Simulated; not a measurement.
# CH5NbO3: single points with varied inputs

Aim: run CH5NbO3 under a spread of inputs, and see what each costs and gives.

Method: the settings change from run to run; program: unnamed code, Gaussian basis.

1 further run of the same task is left out (for a known fault of the program).

### 1 The relaxed structure

An earlier PBE0-D4 in a triple-zeta def2 set relaxation fixed the geometry. Nb takes a core potential in def2 sets; no spin-orbit term is included.

SMILES `[CH3][Nb](=[O])([OH])[OH]`, 10 atoms, charge 0, spin multiplicity 1.

Atoms are counted from 1 here; the program's logs count them from 0.

Bond lengths: C1–Nb2 2.157 Å, C1–H6 1.094 Å, C1–H7 1.095 Å, C1–H8 1.094 Å, Nb2–O3 1.697 Å, Nb2–O4 1.897 Å, Nb2–O5 1.897 Å, O4–H9 0.958 Å, O5–H10 0.958 Å. Angles: Nb2–C1–H6 110.4°, Nb2–C1–H7 110.6°, Nb2–C1–H8 110.4°, H6–C1–H7 108.8°, H6–C1–H8 107.9°, H7–C1–H8 108.8°, C1–Nb2–O3 105.0°, C1–Nb2–O4 107.9°, C1–Nb2–O5 107.9°, O3–Nb2–O4 111.0°, O3–Nb2–O5 111.0°, O4–Nb2–O5 113.5°, Nb2–O4–H9 130.8°, Nb2–O5–H10 130.8°.

Geometry (Å):

| atom | x (Å) | y (Å) | z (Å) |
| --- | --- | --- | --- |
| C1 | -0.86360 | -0.98454 | -0.84041 |
| Nb2 | 0.43897 | 0.25327 | 0.35322 |
| O3 | 1.67498 | -0.78535 | 0.87491 |
| O4 | -0.56506 | 0.90908 | 1.82280 |
| O5 | 1.12671 | 1.62336 | -0.76377 |
| H6 | -1.25964 | -1.81009 | -0.24137 |
| H7 | -1.70198 | -0.39772 | -1.22885 |
| H8 | -0.31448 | -1.41447 | -1.68350 |
| H9 | -0.47434 | 0.75062 | 2.76320 |
| H10 | 2.02173 | 1.80465 | -1.05322 |

### 2 PBE0-DH/def2-TZVPP

Input file in.yaml:

```yaml
crystal:
  periodic: [false, false, false]
  atoms:
    - {symbol: C, position_ang: [-0.863604, -0.984542, -0.840410]}
    - {symbol: Nb, position_ang: [0.438971, 0.253266, 0.353223]}
    - {symbol: O, position_ang: [1.674982, -0.785354, 0.874911]}
    - {symbol: O, position_ang: [-0.565060, 0.909081, 1.822797]}
    - {symbol: O, position_ang: [1.126712, 1.623356, -0.763772]}
    - {symbol: H, position_ang: [-1.259639, -1.810087, -0.241371]}
    - {symbol: H, position_ang: [-1.701976, -0.397716, -1.228851]}
    - {symbol: H, position_ang: [-0.314477, -1.414467, -1.683504]}
    - {symbol: H, position_ang: [-0.474340, 0.750615, 2.763203]}
    - {symbol: H, position_ang: [2.021729, 1.804650, -1.053223]}
basis:
  gaussian: {orbitals: def2-TZVPP}
hamiltonian: {xc: {name: PBE0-DH}}
output: {forces: true}
```

On the command line:

```bash
$ dft run in.yaml --threads 4 --pin off --events-out ev --progress --plain --max-ram 10444MiB
```

Log, shortened:

```text
Functional definition: PBE0-DH
  name "PBE0-DH"
  cite "Brémond & Adamo, J. Chem. Phys. 135, 024106 (2011) doi:10.1063/1.3604569"
  cite "Perdew, Burke & Ernzerhof, Phys. Rev. Lett. 77, 3865 (1996) doi:10.1103/PhysRevLett.77.3865"
[...]
1573 factors; integrals over basis functions are off by at most 8.1e-4 eV
[...]
mean field -8803.51773916 eV, -323.5233096755 hartree, gradient 4.5e-6 eV, S^2 0.000000; 0 other end points of the search recorded, 0 dependent functions left out
4 core orbitals not correlated: weight in the atoms' cores, before any rotation towards them, 1.000 or more for the frozen orbitals, at most 0.000 for the correlated occupied ones
reference -8803.51777366 eV, -323.5233109434 hartree; 20, 20 occupied and 226, 226 virtual orbitals, 1573 factors
second order -46.87060896 eV of doubles, -0.00000000 eV of singles
[...]
Total energy: -8809.37659978 eV, -323.7386188321 hartree
Atom 0 at    -0.863604    -0.984542    -0.840410 Å, force    -0.052573    -0.065585    -0.052571 eV/Å
Atom 1 at     0.438971     0.253266     0.353223 Å, force     0.190774    -0.054273     0.109953 eV/Å
Atom 2 at     1.674982    -0.785354     0.874911 Å, force    -0.240349     0.199583    -0.102138 eV/Å
Atom 3 at    -0.565060     0.909081     1.822797 Å, force     0.100936    -0.091088     0.175335 eV/Å
Atom 4 at     1.126712     1.623356    -0.763772 Å, force     0.217925    -0.041732    -0.003674 eV/Å
Atom 5 at    -1.259639    -1.810087    -0.241371 Å, force     0.047373     0.103733    -0.075570 eV/Å
Atom 6 at    -1.701976    -0.397716    -1.228851 Å, force     0.104941    -0.073701     0.048700 eV/Å
Atom 7 at    -0.314477    -1.414467    -1.683504 Å, force    -0.070278     0.054608     0.103866 eV/Å
Atom 8 at    -0.474340     0.750615     2.763203 Å, force    -0.019173     0.039271    -0.301051 eV/Å
Atom 9 at     2.021729     1.804650    -1.053223 Å, force    -0.279576    -0.070819     0.097150 eV/Å
Dipole moment:    -0.028826     0.205513     0.037845 e Å
```

Wall time 17 s (4 threads of Arm Neoverse V1, shared host); peak memory 0.85 GiB.

Largest force 0.329 eV/Å, dipole 1.01 D.

### 3 PBEsol/def2-SVPD

Options: D4 dispersion, relativity set to none, high accuracy.

in.yaml: that of step 2 with these lines changed.

```diff
@@ -14,4 +14,4 @@
 basis:
-  gaussian: {orbitals: def2-TZVPP}
-hamiltonian: {xc: {name: PBE0-DH}}
-output: {forces: true}
+  gaussian: {orbitals: def2-SVPD}
+hamiltonian: {xc: {name: PBEsol}, dispersion: d4, pseudopotentials: {relativity: none}}
+accuracy: high
```

The command is unchanged.

Log:

```text
Functional definition: PBEsol
  name "PBEsol"
  cite "Perdew et al., Phys. Rev. Lett. 100, 136406 (2008) doi:10.1103/PhysRevLett.100.136406"
  cite "Perdew, Burke & Ernzerhof, Phys. Rev. Lett. 77, 3865 (1996) doi:10.1103/PhysRevLett.77.3865"
  parent pbesol
  exchange = pbesol_x
  correlation = pbesol_c
3281 factors; integrals over basis functions are off by at most 3.3e-9 eV
mean field evaluation 1: about -8748.8391 eV, gradient 1.2e2 eV
mean field evaluation 2: about -8504.2945 eV, gradient 3.3e2 eV
mean field evaluation 4: about -8770.3910 eV, gradient 5.2e1 eV
mean field evaluation 8: about -8775.2184 eV, gradient 2.4e0 eV
mean field evaluation 16: about -8775.2298 eV, gradient 1.4e-3 eV
mean field -8775.22983365 eV, -322.4837483223 hartree, gradient 7.8e-8 eV, S^2 0.000000; 0 other end points of the search recorded, 0 dependent functions left out
reference -8775.22983967 eV, -322.4837485435 hartree; 24, 24 occupied and 139, 139 virtual orbitals, 3281 factors
Total energy: -8775.29923776 eV, -322.4862988763 hartree
```

It took 6.5 s on 4 threads of Arm Neoverse V1, shared host; peak memory 0.72 GiB.

### 4 revPBE0/def2-SVP

This run has multiplicity 3, restricted open-shell orbitals, atoms shaken by 0.15 Å, density fitting with def2-universal-jkfit, D3(BJ) with three-body dispersion.

Input file in.yaml:

```yaml
crystal:
  periodic: [false, false, false]
  atoms:
    - {symbol: C, position_ang: [-0.618355, -0.830627, -0.832394]}
    - {symbol: Nb, position_ang: [0.424439, 0.068915, 0.034169]}
    - {symbol: O, position_ang: [1.511939, -0.968576, 0.742055]}
    - {symbol: O, position_ang: [-0.541481, 0.885920, 1.909049]}
    - {symbol: O, position_ang: [1.080839, 1.526184, -0.671143]}
    - {symbol: H, position_ang: [-1.507206, -1.727682, 0.036592]}
    - {symbol: H, position_ang: [-1.700666, -0.588752, -1.033927]}
    - {symbol: H, position_ang: [-0.318897, -1.555153, -1.805970]}
    - {symbol: H, position_ang: [-0.509914, 0.881685, 2.747455]}
    - {symbol: H, position_ang: [2.160261, 1.845737, -1.176109]}
basis:
  gaussian: {orbitals: def2-SVP, fitting: {mean_field: def2-universal-jkfit}}
magnetization: {spin_polarized: false, initial_magnetization: 2}
hamiltonian: {xc: {name: revPBE0}, dispersion: d3bjatm}
```

Launched as before.

Log, shortened:

```text
Functional definition: revPBE0
  name "revPBE0"
  cite "Zhang & Yang, Phys. Rev. Lett. 80, 890 (1998) doi:10.1103/PhysRevLett.80.890"
  cite "Adamo & Barone, J. Chem. Phys. 110, 6158 (1999) doi:10.1063/1.478522"
  cite "Perdew, Burke & Ernzerhof, Phys. Rev. Lett. 77, 3865 (1996) doi:10.1103/PhysRevLett.77.3865"
[...]
651 factors; integrals over basis functions are off by at most 3.6e-1 eV
[...]
mean field -8792.03155822 eV, -323.1012003116 hartree, gradient 2.6e-6 eV, S^2 2.000000; 6 other end points of the search recorded, 0 dependent functions left out
reference -8792.03163099 eV, -323.1012029858 hartree; 25, 23 occupied and 87, 89 virtual orbitals, 651 factors
Total energy: -8792.50654819 eV, -323.1186558708 hartree
```

Run time: 9.5 s. Hardware: 4 threads of Arm Neoverse V1, shared host; peak memory 0.32 GiB.

### 5 PBEsol/def2-mTZVP

Input file in.yaml:

```yaml
crystal:
  periodic: [false, false, false]
  atoms:
    - {symbol: C, position_ang: [-0.863604, -0.984542, -0.840410]}
    - {symbol: Nb, position_ang: [0.438971, 0.253266, 0.353223]}
    - {symbol: O, position_ang: [1.674982, -0.785354, 0.874911]}
    - {symbol: O, position_ang: [-0.565060, 0.909081, 1.822797]}
    - {symbol: O, position_ang: [1.126712, 1.623356, -0.763772]}
    - {symbol: H, position_ang: [-1.259639, -1.810087, -0.241371]}
    - {symbol: H, position_ang: [-1.701976, -0.397716, -1.228851]}
    - {symbol: H, position_ang: [-0.314477, -1.414467, -1.683504]}
    - {symbol: H, position_ang: [-0.474340, 0.750615, 2.763203]}
    - {symbol: H, position_ang: [2.021729, 1.804650, -1.053223]}
basis:
  gaussian: {orbitals: def2-mTZVP}
hamiltonian: {xc: {name: PBEsol}}
output: {forces: true}
```

The command is unchanged.

Log, shortened:

```text
Functional definition: PBEsol
  name "PBEsol"
  cite "Perdew et al., Phys. Rev. Lett. 100, 136406 (2008) doi:10.1103/PhysRevLett.100.136406"
  cite "Perdew, Burke & Ernzerhof, Phys. Rev. Lett. 77, 3865 (1996) doi:10.1103/PhysRevLett.77.3865"
  parent pbesol
[...]
1165 factors; their error is unknown
[...]
mean field -8782.60452022 eV, -322.7547630549 hartree, gradient 6.0e-5 eV, S^2 0.000000; 0 other end points of the search recorded, 0 dependent functions left out
[...]
reference -8782.60460780 eV, -322.7547662733 hartree; 24, 24 occupied and 115, 115 virtual orbitals, 1165 factors
Total energy: -8782.60460780 eV, -322.7547662733 hartree
Atom 0 at    -0.863604    -0.984542    -0.840410 Å, force     0.193979     0.160005     0.170836 eV/Å
Atom 1 at     0.438971     0.253266     0.353223 Å, force    -0.837857     0.379201    -0.443258 eV/Å
Atom 2 at     1.674982    -0.785354     0.874911 Å, force     1.032647    -0.904520     0.425666 eV/Å
Atom 3 at    -0.565060     0.909081     1.822797 Å, force    -0.456299     0.399321    -0.426858 eV/Å
Atom 4 at     1.126712     1.623356    -0.763772 Å, force    -0.663869     0.311496    -0.109581 eV/Å
Atom 5 at    -1.259639    -1.810087    -0.241371 Å, force    -0.128217    -0.260954     0.153415 eV/Å
Atom 6 at    -1.701976    -0.397716    -1.228851 Å, force    -0.250015     0.161635    -0.119371 eV/Å
Atom 7 at    -0.314477    -1.414467    -1.683504 Å, force     0.141003    -0.148201    -0.257421 eV/Å
Atom 8 at    -0.474340     0.750615     2.763203 Å, force     0.147343    -0.191281     0.818509 eV/Å
Atom 9 at     2.021729     1.804650    -1.053223 Å, force     0.821286     0.093299    -0.211937 eV/Å
Dipole moment:    -0.023324     0.215032     0.044087 e Å
```

Run time: 1.6 s. Hardware: 4 threads of Arm Neoverse V1, shared host.

Largest force 1.437 eV/Å, dipole 1.06 D.

### 6 r2SCANh/def2-mTZVPP

Set apart from the defaults: atoms shaken by 0.15 Å, the search for lower states set to off.

Input file in.yaml:

```yaml
crystal:
  periodic: [false, false, false]
  atoms:
    - {symbol: C, position_ang: [-0.768352, -0.941470, -0.822636]}
    - {symbol: Nb, position_ang: [0.321203, 0.242533, 0.320328]}
    - {symbol: O, position_ang: [1.461584, -0.552589, 0.588843]}
    - {symbol: O, position_ang: [-0.184613, 0.884724, 1.701174]}
    - {symbol: O, position_ang: [1.246314, 1.547530, -1.012762]}
    - {symbol: H, position_ang: [-1.297871, -1.877123, -0.364512]}
    - {symbol: H, position_ang: [-1.749020, -0.174009, -1.162224]}
    - {symbol: H, position_ang: [-0.573312, -1.379472, -1.498510]}
    - {symbol: H, position_ang: [-0.382829, 0.794394, 2.608047]}
    - {symbol: H, position_ang: [1.983265, 1.862382, -0.849830]}
basis:
  gaussian: {orbitals: def2-mTZVPP}
hamiltonian: {xc: {name: r2SCANh}}
scf: {lower_state_search: off}
output: {forces: true}
```

Same command.

Log, shortened:

```text
Functional definition: r2SCANh
  name "r2SCANh"
  cite "Bursch, Neugebauer, Ehlert & Grimme, J. Chem. Phys. 156, 134105 (2022) doi:10.1063/5.0086040"
  cite "Furness, Kaplan, Ning, Perdew & Sun, J. Phys. Chem. Lett. 11, 8208 (2020) doi:10.1021/acs.jpclett.0c02405"
  cite "Furness, Kaplan, Ning, Perdew & Sun, J. Phys. Chem. Lett. 11, 9248 (2020) doi:10.1021/acs.jpclett.0c03077"
  parent r2scan
[...]
1232 factors; their error is unknown
[...]
mean field -8803.33966893 eV, -323.5167657153 hartree, gradient 8.8e-6 eV, S^2 0.000000; 0 other end points of the search recorded, 0 dependent functions left out
[...]
reference -8803.33969692 eV, -323.5167667440 hartree; 24, 24 occupied and 125, 125 virtual orbitals, 1232 factors
Total energy: -8803.33969692 eV, -323.5167667440 hartree
Atom 0 at    -0.768352    -0.941470    -0.822636 Å, force   -11.874559     7.249586    13.872018 eV/Å
Atom 1 at     0.321203     0.242533     0.320328 Å, force   -14.672157    14.708208   -22.721492 eV/Å
Atom 2 at     1.461584    -0.552589     0.588843 Å, force    25.281667   -18.211565     7.170642 eV/Å
Atom 3 at    -0.184613     0.884724     1.701174 Å, force    -6.187009     6.682036    14.877859 eV/Å
Atom 4 at     1.246314     1.547530    -1.012762 Å, force   -12.359684    -5.297770    -1.277931 eV/Å
Atom 5 at    -1.297871    -1.877123    -0.364512 Å, force     0.307696     1.733520     0.235324 eV/Å
Atom 6 at    -1.749020    -0.174009    -1.162224 Å, force     2.541842    -2.205212     0.838789 eV/Å
Atom 7 at    -0.573312    -1.379472    -1.498510 Å, force     5.760576    -9.530163   -17.042339 eV/Å
Atom 8 at    -0.382829     0.794394     2.608047 Å, force    -0.165279     0.131190     1.712058 eV/Å
Atom 9 at     1.983265     1.862382    -0.849830 Å, force    11.366907     4.740168     2.335073 eV/Å
Dipole moment:    -0.346131    -0.091618     0.790287 e Å
Checks for a lower state left out: stability, starts, cluster_reference, orbital_swaps, neighbouring_geometries, increment
```

Run time: 3.1 s. Hardware: 4 threads of Arm Neoverse V1, shared host; peak memory 0.34 GiB.

Largest force 31.973 eV/Å, dipole 4.17 D.

### 7 LC-wPBE/def2-mTZVPP

This run has atoms shaken by 0.08 Å, high accuracy.

Input file in.yaml:

```yaml
crystal:
  periodic: [false, false, false]
  atoms:
    - {symbol: C, position_ang: [-0.830423, -0.832194, -0.783867]}
    - {symbol: Nb, position_ang: [0.591217, 0.103723, 0.307367]}
    - {symbol: O, position_ang: [1.584206, -0.739010, 0.968804]}
    - {symbol: O, position_ang: [-0.545671, 0.903506, 1.872954]}
    - {symbol: O, position_ang: [1.119326, 1.655321, -0.791516]}
    - {symbol: H, position_ang: [-1.077635, -1.720725, -0.151275]}
    - {symbol: H, position_ang: [-1.679224, -0.470679, -1.251200]}
    - {symbol: H, position_ang: [-0.365743, -1.454533, -1.668971]}
    - {symbol: H, position_ang: [-0.534966, 0.745546, 2.634888]}
    - {symbol: H, position_ang: [2.091311, 1.659236, -0.978949]}
basis:
  gaussian: {orbitals: def2-mTZVPP}
hamiltonian: {xc: {name: LC-wPBE}}
accuracy: high
```

Same command.

Log, shortened:

```text
Functional definition: LC-wPBE
  name "LC-wPBE"
  cite "Vydrov & Scuseria, J. Chem. Phys. 125, 234109 (2006) doi:10.1063/1.2409292"
  cite "Heyd & Scuseria, J. Chem. Phys. 120, 7274 (2004) doi:10.1063/1.1668634"
  cite "Ernzerhof & Perdew, J. Chem. Phys. 109, 3313 (1998) doi:10.1063/1.476928"
  cite "Perdew, Burke & Ernzerhof, Phys. Rev. Lett. 77, 3865 (1996) doi:10.1103/PhysRevLett.77.3865"
  parent pbe
[...]
3110 factors; integrals over basis functions are off by at most 2.0e-8 eV
772 factors; integrals over basis functions are off by at most 2.1e-9 eV
[...]
mean field -8808.25882986 eV, -323.6975415452 hartree, gradient 4.7e-8 eV, S^2 0.000000; 0 other end points of the search recorded, 0 dependent functions left out
reference -8808.25882986 eV, -323.6975415452 hartree; 24, 24 occupied and 125, 125 virtual orbitals, 3110 factors
Total energy: -8808.25882986 eV, -323.6975415452 hartree
```

Wall time 6.5 s (4 threads of Arm Neoverse V1, shared host); peak memory 0.73 GiB.

### 8 B97/def2-mTZVPP

This run has finite nuclei.

Input file in.yaml:

```yaml
crystal:
  periodic: [false, false, false]
  atoms:
    - {symbol: C, position_ang: [-0.863604, -0.984542, -0.840410]}
    - {symbol: Nb, position_ang: [0.438971, 0.253266, 0.353223]}
    - {symbol: O, position_ang: [1.674982, -0.785354, 0.874911]}
    - {symbol: O, position_ang: [-0.565060, 0.909081, 1.822797]}
    - {symbol: O, position_ang: [1.126712, 1.623356, -0.763772]}
    - {symbol: H, position_ang: [-1.259639, -1.810087, -0.241371]}
    - {symbol: H, position_ang: [-1.701976, -0.397716, -1.228851]}
    - {symbol: H, position_ang: [-0.314477, -1.414467, -1.683504]}
    - {symbol: H, position_ang: [-0.474340, 0.750615, 2.763203]}
    - {symbol: H, position_ang: [2.021729, 1.804650, -1.053223]}
basis:
  gaussian: {orbitals: def2-mTZVPP, nuclear_model: gaussian}
hamiltonian: {xc: {name: B97}}
```

Same command.

Log, shortened:

```text
Functional definition: B97
  name "B97"
  cite "Becke, J. Chem. Phys. 107, 8554 (1997) doi:10.1063/1.475007"
[...]
      + integral(e_c_pw_opposite_spin*poly(b97_u_opposite, cos0, cos1, cos2))
1285 factors; their error is unknown
[...]
mean field -8815.02839467 eV, -323.9463184633 hartree, gradient 2.0e-5 eV, S^2 0.000000; 0 other end points of the search recorded, 0 dependent functions left out
reference -8815.02844885 eV, -323.9463204544 hartree; 24, 24 occupied and 125, 125 virtual orbitals, 1285 factors
Total energy: -8815.02844885 eV, -323.9463204544 hartree
```

Wall time 3.5 s (4 threads of Arm Neoverse V1, shared host); peak memory 0.33 GiB.

### 9 SVWN5/def2-SVPD

in.yaml: that of step 8 with these lines changed.

```diff
@@ -14,3 +14,4 @@
 basis:
-  gaussian: {orbitals: def2-mTZVPP, nuclear_model: gaussian}
-hamiltonian: {xc: {name: B97}}
+  gaussian: {orbitals: def2-SVPD}
+hamiltonian: {xc: {name: SVWN5}}
+output: {forces: true}
```

Launched as before.

Log, shortened:

```text
Functional definition: SVWN5
  name "SVWN5"
  cite "Dirac, Proc. Camb. Phil. Soc. 26, 376 (1930) doi:10.1017/S0305004100016108"
  cite "Slater, Phys. Rev. 81, 385 (1951) doi:10.1103/PhysRev.81.385"
  cite "Vosko, Wilk & Nusair, Can. J. Phys. 58, 1200 (1980) doi:10.1139/p80-159"
[...]
1321 factors; their error is unknown
[...]
mean field -8753.37326475 eV, -321.6805342302 hartree, gradient 5.9e-5 eV, S^2 0.000000; 0 other end points of the search recorded, 0 dependent functions left out
[...]
reference -8753.37332551 eV, -321.6805364629 hartree; 24, 24 occupied and 139, 139 virtual orbitals, 1321 factors
Total energy: -8753.37332551 eV, -321.6805364629 hartree
Atom 0 at    -0.863604    -0.984542    -0.840410 Å, force     0.477133     0.473719     0.442551 eV/Å
Atom 1 at     0.438971     0.253266     0.353223 Å, force    -0.737592     0.393564    -0.373619 eV/Å
Atom 2 at     1.674982    -0.785354     0.874911 Å, force     0.480925    -0.417399     0.199289 eV/Å
Atom 3 at    -0.565060     0.909081     1.822797 Å, force     0.014261     0.043362    -0.798783 eV/Å
Atom 4 at     1.126712     1.623356    -0.763772 Å, force    -0.698881    -0.257958     0.291600 eV/Å
Atom 5 at    -1.259639    -1.810087    -0.241371 Å, force    -0.184113    -0.427888     0.318099 eV/Å
Atom 6 at    -1.701976    -0.397716    -1.228851 Å, force    -0.410295     0.322303    -0.180290 eV/Å
Atom 7 at    -0.314477    -1.414467    -1.683504 Å, force     0.300387    -0.225077    -0.421214 eV/Å
Atom 8 at    -0.474340     0.750615     2.763203 Å, force     0.033997    -0.098045     0.788863 eV/Å
Atom 9 at     2.021729     1.804650    -1.053223 Å, force     0.724179     0.193419    -0.266495 eV/Å
Dipole moment:    -0.052780     0.209534     0.023305 e Å
```

Wall time 1.3 s (4 threads of Arm Neoverse V1, shared host).

Largest force 0.916 eV/Å, dipole 1.04 D.

### 10 The runs in one table

| level | charge | multiplicity | geometry | functions | energy (eV) | time |
| --- | --- | --- | --- | --- | --- | --- |
| PBE0-DH/def2-TZVPP | 0 | 1 | relaxed | 250 | -8809.377 | 17 s |
| PBEsol/def2-SVPD | 0 | 1 | relaxed | 163 | -8775.299 | 6.5 s |
| revPBE0/def2-SVP | 0 | 3 | shaken | 112 | -8792.507 | 9.5 s |
| PBEsol/def2-mTZVP | 0 | 1 | relaxed | 139 | -8782.605 | 1.6 s |
| r2SCANh/def2-mTZVPP | 0 | 1 | shaken | 149 | -8803.340 | 3.1 s |
| LC-wPBE/def2-mTZVPP | 0 | 1 | shaken | 149 | -8808.259 | 6.5 s |
| B97/def2-mTZVPP | 0 | 1 | relaxed | 149 | -8815.028 | 3.5 s |
| SVWN5/def2-SVPD | 0 | 1 | relaxed | 163 | -8753.373 | 1.3 s |

### 11 Outcome

| quantity | value |
| --- | --- |
| runs | 8 |
| quickest | SVWN5/def2-SVPD, 1.3 s |
| slowest | PBE0-DH/def2-TZVPP, 17 s |
| spread of total energies, same state and geometry | 61.7 eV |
| dipole, same state and geometry | 1.01 to 1.06 D |

PBE0-DH/def2-TZVPP took 13 times as long as SVWN5/def2-SVPD. The jobs differ in tasks and options as well as level. The totals spread over 62 eV; they can't be compared across methods or bases. At the PBE0-D4/def2-TZVP geometry and in the same state, runs without warnings or point charges leave forces up to 1.44 eV/Å (PBEsol/def2-mTZVP), against 32.0 eV/Å where the atoms were moved. At that geometry and state the dipole changes by 5 % between the lowest and highest value.
